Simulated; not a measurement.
# CuI: response to strain

Aim: deform CuI (zz strain of +1 %) and compute stress, forces and field gradients with LAPW, PAW and all-electron datasets made for the crystal.

Computed with an electronic-structure code (DFT PBE, scalar-relativistic, unless a step's input says otherwise).

### Step 1. The structure to begin with

It takes space group Cmcm (No. 63, orthorhombic). The conventional cell has a = 7.466 Å, b = 7.422 Å, c = 4.307 Å, α = 90.00°, β = 90.00°, γ = 90.00°. Cu (site symmetry m2m) has 2 Cu at 2.46 Å and 3 I at 2.58 to 2.59 Å as nearest neighbours. I (site symmetry m2m) is surrounded by 3 Cu at 2.58 to 2.59 Å.

Structure file:

```cif
data_structure
_symmetry_space_group_name_H-M 'P 1'
_symmetry_Int_Tables_number 1
_cell_length_a 5.2639
_cell_length_b 5.2639
_cell_length_c 4.3070
_cell_angle_alpha 90.000
_cell_angle_beta 90.000
_cell_angle_gamma 89.660
_cell_volume 119.34
loop_
_atom_site_label
_atom_site_type_symbol
_atom_site_fract_x
_atom_site_fract_y
_atom_site_fract_z
_atom_site_occupancy
Cu1 Cu 0.42044 0.57956 0.75000 1
Cu2 Cu 0.57956 0.42044 0.25000 1
I1 I 0.77004 0.22996 0.75000 1
I2 I 0.22996 0.77004 0.25000 1
```

Atoms are numbered in the order of the input: Cu1, Cu2, I3, I4.

### Step 2. The deformed structure

Space group Cmcm before, Cmcm after.

### Step 3. Full-potential LAPW

input.yaml

```yaml
crystal:
  lattice:
    - [3.73316759, -3.71108637, 0.0]
    - [3.73316759, 3.71108637, 0.0]
    - [0.0, 0.0, 4.3500676467]
  atoms:
    - { symbol: Cu, position: [0.42043883, 0.57956117, 0.75] }
    - { symbol: Cu, position: [0.57956117, 0.42043883, 0.25] }
    - { symbol: I, position: [0.77004268, 0.22995732, 0.75] }
    - { symbol: I, position: [0.22995732, 0.77004268, 0.25] }
kpoints:
  mp_grid: { grid: [5, 5, 6] }
  band_path:
    path:
      - [0.0, 0.0, 0.0]
      - [0.5, 0.5, 0.0]
      - [0.4970513089, 0.5029486911, 0.0]
      - [-0.4970513089, 0.4970513089, 0.0]
      - [0.0, 0.0, 0.0]
      - [0.0, 0.0, 0.5]
      - [-0.4970513089, 0.4970513089, 0.5]
      - [0.4970513089, 0.5029486911, 0.5]
      - [0.5, 0.5, 0.5]
    npoints: 5
scf:
  occupations: { method: fermi_dirac, width: 0.02 }
hamiltonian:
  xc: pbe
  pseudopotentials: { kind: all_electron, lapw: { basis_error: 0.0005 } }
output:
  forces: true
  stress: true
  eigenvalues: true
```

Command:

```console
> dft run input.yaml --threads 1 --pin off --max-ram 4096MiB --backend cpu --events-out ev --progress --plain --runs-dir out
```

The program printed (excerpt; [...] marks lines left out):

```text
LAPW: plane waves up to 9.473 Å⁻¹, error target 5.0e-4 eV per atom; small_component_spin mean_spin; Cu in spheres of 1.237 Å, 19 of its electrons in bands, Dirac shells []; I in spheres of 1.268 Å, 25 of its electrons in bands, Dirac shells []
[...]
Pseudopotentials: kind: all_electron
Pseudopotential: Cu, LAPW, valence charge 19, Koelling and Harmon's equation, gaussian nucleus
Pseudopotential: I, LAPW, valence charge 25, Koelling and Harmon's equation, gaussian nucleus
Functional definition: PBE
[...]
Crystal: 4 atoms, lattice volume = 120.533 Å³
Basis set: ecut = 341.93403933795213 eV, 1729 PW (Γ), exchange–correlation at level 2
Bands: 53, of which v1, the nominal top of the filled ones, is band 44 counted from 1 (43 counted from 0)
Symmetry: 8 space group operations
Space group: Cmcm (ITA 63), of the structure as read, at distance tolerance 4.9e-5 Å
k-points: 36 of 150
[...]
SCF iter   1: F=—  HF=-477353.412076 eV  |F-HF|=—  |Δ(HF+E_count)|=         —  Δρ=1.96e-2  dr2=5.70e-1  ethr=6.45e-4  ⟨swp⟩=2.1  Hψ=12803  notcnv=0
[...]
the basis was enlarged: its passes take 739.9 KiB over the memory plan, 1 of 1 planned eigensolver slots
[...]
SCF iter  11: F=-477352.737081 eV  HF=-477352.737081 eV  |F-HF|=1.78e-8  |Δ(HF+E_count)|=   7.04e-9  Δρ=1.38e-6  dr2=3.96e-9  ethr=1.72e-11  ⟨swp⟩=3.0  Hψ=5828  notcnv=0
[...]
NSCF: frozen V_eff on 41 k-points
SCF converged after 11 iterations
Free energy (F): -477352.737081 eV
[...]
E sigma→0 (E₀):  -477352.737081 eV
Fermi energy:    8.741319 eV
[...]
--- Forces (eV/Å), atoms counted from 1 ---
  atom   1  Cu     0.00000000     0.09417062     0.00000000
  atom   2  Cu     0.00000000    -0.09417062    -0.00000000
  atom   3  I      0.00000000    -0.06103439     0.00000000
  atom   4  I      0.00000000     0.06103439     0.00000000
[...]
--- Stress (GPa, compression-positive) ---
        0.796501       0.000000      -0.000000
        0.000000       1.071038       0.000000
       -0.000000       0.000000       0.380157
  P = ⅓ Tr σ = 0.7492 GPa (7.492 kbar)
--- Band table (eV; the first three rows and the last of 36) ---
[...]
```

Run time: 1.8 min. Hardware: 1 thread of Intel Xeon Platinum 8375C at 2.90GHz (Ice Lake), shared host; peak memory 0.75 GiB.

This run gives: pressure 0.75 GPa; gap 1.03 eV, direct at Γ; largest force 0.094 eV/Å.

### Step 4. PAW with frozen cores

input.yaml

```yaml
crystal:
  lattice:
    - [3.73316759, -3.71108637, 0.0]
    - [3.73316759, 3.71108637, 0.0]
    - [0.0, 0.0, 4.3500676467]
  atoms:
    - { symbol: Cu, position: [0.42043883, 0.57956117, 0.75] }
    - { symbol: Cu, position: [0.57956117, 0.42043883, 0.25] }
    - { symbol: I, position: [0.77004268, 0.22995732, 0.75] }
    - { symbol: I, position: [0.22995732, 0.77004268, 0.25] }
kpoints:
  mp_grid: { grid: [5, 5, 6] }
scf:
  occupations: { method: fermi_dirac, width: 0.02 }
hamiltonian:
  xc: pbe
  pseudopotentials: { kind: paw }
output:
  forces: true
  stress: true
  eigenvalues: true
  efg: { contact_densities: true }
  write_density: true
  write_potential: true
  elf: true
  volumetric_format: npy
```

Command:

```console
> dft run input.yaml --threads 1 --pin off --max-ram 4096MiB --backend cpu --events-out ev --progress --plain --runs-dir out
```

The program printed (excerpt; [...] marks lines left out):

```text
I: output.efg is read without spin–orbit coupling, which moves field gradients at and beside such atoms by some per cent and up to a factor of two; PAW files take it under magnetization.noncollinear and magnetization.spin_orbit
[...]
Pseudopotentials: kind: paw
Pseudopotential: Cu, paw, valence charge 19, recommended cutoff 420 eV (normal)
Pseudopotential: I, paw, valence charge 17, recommended cutoff 420 eV (normal)
Functional definition: PBE
[...]
Crystal: 4 atoms, lattice volume = 120.533 Å³
Basis set: ecut = 420 eV, 2359 PW (Γ), exchange–correlation on 72×72×60 points (8 copies of the dense FFT grid, shifted against one another)
Bands: 44, of which v1, the nominal top of the filled ones, is band 36 counted from 1 (35 counted from 0)
Symmetry: 8 space group operations
Space group: Cmcm (ITA 63), of the structure as read, at distance tolerance 4.9e-5 Å
k-points: 36 of 150
[...]
--- Stress (GPa, compression-positive) ---
        0.798043       0.000000      -0.000000
        0.000000       1.058371       0.000000
       -0.000000       0.000000       0.374089
  P = ⅓ Tr σ = 0.7435 GPa (7.435 kbar)
--- PAW observables at the nuclei: V_zz in 10²¹ V/m², potentials from the cell's mean, atoms counted from 1 ---
  atom   1  Cu V_zz =    +4.265324   η = 0.4750   by run symmetry: allowed
            electrostatic potential = -3753.959161 V   contact ρ = 147548.502805 e/Å³
  atom   2  Cu V_zz =    +4.265324   η = 0.4750   by run symmetry: allowed
            electrostatic potential = -3753.959161 V   contact ρ = 147548.502805 e/Å³
  atom   3  I  V_zz =   -42.068383   η = 0.4518   by run symmetry: allowed
            electrostatic potential = -8886.867347 V   contact ρ = 1603928.703116 e/Å³
  atom   4  I  V_zz =   -42.068383   η = 0.4518   by run symmetry: allowed
            electrostatic potential = -8886.867347 V   contact ρ = 1603928.703116 e/Å³
--- Band table (eV; the first three rows and the last of 36) ---
[...]
```

Wall time 14 s (1 thread of Intel Xeon Platinum 8375C at 2.90GHz (Ice Lake), shared host); peak memory 0.56 GiB.

Read from it: pressure 0.74 GPa; gap on the k mesh 1.03 eV; largest force 0.095 eV/Å; Vzz Cu1 4.27 (η = 0.47), I3 -42.1 (η = 0.45) (10²¹ V/m²).

The fields are shown in the conventional cell of this run's space group, carried over from its grid by interpolation.

Density in a lattice plane of the grid's cell (edges 7.42 and 4.35 Å, at 0.000 of the third edge), which holds Cu and I.

Ten even steps from '0' (0.02 e/Å³) to '9' (56.13 e/Å³):
```
000000000000000000000000
000001100000023100000000
000013310000059400000000
000001100000023100000000
000000000000000000000000
000000000000000000000000
000000000000000000000000
000000000132000000110000
000000000495000001331000
000000000132000000110000
000000000000000000000000
000000000000000000000000
```
Columns run along the first of these edges and rows up along the second, over one cell in 24 and 12 even steps from the bottom left corner. Atoms in the plane (fractional): Cu at (0.58, 0.75), Cu at (0.42, 0.25), I at (0.23, 0.75), I at (0.77, 0.25).

ELF in the same plane.

Ten even steps from ' ' (0.02) to '@' (0.89):
```
  ++######**********==::..::::....--++**++==..  
::##%%##++::::==++**==..::==**==::..::::..      
--####**--==--::++**--..::##@@**::......        
::##%%##++::::==++**==..::==**==::..::::..      
  ++######**********==::..::::....--++**++==..  
  ..++##########++::..::::::..::++##########++..
    ..==++**++--....::::..::==**********######++
::      ..::::..::==**==::..==**++==::::++##%%##
--        ......::**@@##::..--**++::--==--**####
::      ..::::..::==**==::..==**++==::::++##%%##
    ..==++**++--....::::..::==**********######++
  ..++##########++::..::::::..::++##########++..
```
Columns run along the first of these edges and rows up along the second, over one cell in 24 and 12 even steps from the bottom left corner. Atoms in the plane (fractional): Cu at (0.58, 0.75), Cu at (0.42, 0.25), I at (0.23, 0.75), I at (0.77, 0.25).

Both are smooth fields of the valence electrons: close to the nuclei they are not physical.

Maxima of ELF outside the ion cores: 0.82 beside I, off the lines to its neighbours, 1.3 Å from I.

### Step 5. All-electron PAW on datasets made for the crystal

input.yaml, as its differences from that of step 4:

```diff
@@ -16,3 +16,3 @@
   xc: pbe
-  pseudopotentials: { kind: paw }
+  pseudopotentials: { kind: all_electron, datasets: crystal }
 output:
@@ -22,5 +22 @@
   efg: { contact_densities: true }
-  write_density: true
-  write_potential: true
-  elf: true
-  volumetric_format: npy
```

Command:

```console
> dft run input.yaml --threads 1 --pin off --max-ram 4096MiB --backend cpu --events-out ev --progress --plain --runs-dir out
```

The program printed (excerpt; [...] marks lines left out):

```text
[...]
I: output.efg is read without spin–orbit coupling, which moves field gradients at and beside such atoms by some per cent and up to a factor of two; PAW files take it under magnetization.noncollinear and magnetization.spin_orbit
[...]
Pseudopotentials: kind: all_electron
Pseudopotential: Cu, paw, valence charge 19, recommended cutoff 280 eV (normal), Koelling and Harmon's equation, gaussian nucleus
Pseudopotential: I, paw, valence charge 17, recommended cutoff 280 eV (normal), Koelling and Harmon's equation, gaussian nucleus
Functional definition: PBE
[...]
Crystal: 4 atoms, lattice volume = 120.533 Å³
Basis set: ecut = 280 eV, 1279 PW (Γ), exchange–correlation on 60×60×48 points (8 copies of the dense FFT grid, shifted against one another)
Bands: 22, of which v1, the nominal top of the filled ones, is band 18 counted from 1 (17 counted from 0)
Symmetry: 8 space group operations
[...]
--- PAW observables at the nuclei: V_zz in 10²¹ V/m², potentials from the cell's mean, atoms counted from 1 ---
  atom   1  Cu V_zz =    +4.200218   η = 0.4829   by run symmetry: allowed
            electrostatic potential = -3753.855818 V   contact ρ = 147620.228087 e/Å³
  atom   2  Cu V_zz =    +4.200218   η = 0.4829   by run symmetry: allowed
            electrostatic potential = -3753.855818 V   contact ρ = 147620.228087 e/Å³
  atom   3  I  V_zz =   -42.030234   η = 0.4549   by run symmetry: allowed
            electrostatic potential = -8886.841947 V   contact ρ = 1603739.132839 e/Å³
  atom   4  I  V_zz =   -42.030234   η = 0.4549   by run symmetry: allowed
            electrostatic potential = -8886.841947 V   contact ρ = 1603739.132839 e/Å³
--- Band table (eV; the first three rows and the last of 36) ---
  k-point 0: bands = ["-5.5608", "-4.8351", "2.7446", "4.0806", "4.2853", "4.3639", "4.4203", "5.6402", "5.7224", "5.9490", "6.0601", "6.1282", "6.3717", "6.4367", "6.4960", "6.7954", "7.3550", "8.2276", "9.2539", "10.0366"]
[...]
```

It took 22 s on 1 thread of Intel Xeon Platinum 8375C at 2.90GHz (Ice Lake), shared host; peak memory 0.76 GiB.

This run gives: pressure 0.75 GPa; gap on the k mesh 1.03 eV; largest force 0.094 eV/Å; Vzz Cu1 4.20 (η = 0.48), I3 -42.0 (η = 0.45) (10²¹ V/m²).

### Step 6. Stress and forces compared

Stress (GPa, compression positive):

| method | xx | yy | zz | yz | xz | xy |
| --- | --- | --- | --- | --- | --- | --- |
| LAPW | 0.80 | 1.07 | 0.38 | 0.00 | 0.00 | 0.00 |
| PAW | 0.80 | 1.06 | 0.37 | 0.00 | 0.00 | 0.00 |
| crystal datasets | 0.79 | 1.07 | 0.38 | 0.00 | 0.00 | 0.00 |

Forces (eV/Å):

| atom | LAPW x | LAPW y | LAPW z | PAW x | PAW y | PAW z | crystal datasets x | crystal datasets y | crystal datasets z |
| --- | --- | --- | --- | --- | --- | --- | --- | --- | --- |
| Cu1 | 0.000 | 0.094 | 0.000 | 0.000 | 0.095 | 0.000 | 0.000 | 0.094 | 0.000 |
| Cu2 | 0.000 | -0.094 | 0.000 | 0.000 | -0.095 | 0.000 | 0.000 | -0.094 | 0.000 |
| I3 | 0.000 | -0.061 | 0.000 | 0.000 | -0.059 | 0.000 | 0.000 | -0.061 | 0.000 |
| I4 | 0.000 | 0.061 | 0.000 | 0.000 | 0.059 | 0.000 | 0.000 | 0.061 | 0.000 |

| method | pressure (GPa) | gap on the k mesh (eV) | largest force (eV/Å) | Vzz Cu1 (10²¹ V/m²) | Vzz I3 (10²¹ V/m²) | SCF cycles, all passes |
| --- | --- | --- | --- | --- | --- | --- |
| LAPW | 0.75 | 1.03 | 0.094 | – | – | 11 |
| PAW | 0.74 | 1.03 | 0.095 | 4.27 | -42.07 | 8 |
| crystal datasets | 0.75 | 1.03 | 0.094 | 4.20 | -42.03 | 12 |

### Step 7. What came out

| quantity | value |
| --- | --- |
| pressure | LAPW 0.75, PAW 0.74, crystal datasets 0.75 GPa |
| largest shear or deviatoric stress (LAPW) | 0.37 GPa |

What this shows: The largest part of the stress beyond the pressure is 0.37 GPa in size, in the zz component; the atoms are carried along and not relaxed. No run of the undeformed cell stands beside it, so the pressure holds what the given cell had before the change. PAW: stress within 0.01 GPa of LAPW, forces within 2 meV/Å. Crystal datasets: stress within 0.01 GPa of LAPW, forces within 1 meV/Å. Spin-orbit coupling is left out, though the cell holds I; in elements this heavy it can shift bands and gaps by tenths of an eV.

These are semilocal Kohn-Sham gaps, which aren't the measured quantity. Such gaps usually fall short of the measured ones; spin-orbit coupling, left out here, narrows gaps with I, so the two errors partly cancel.
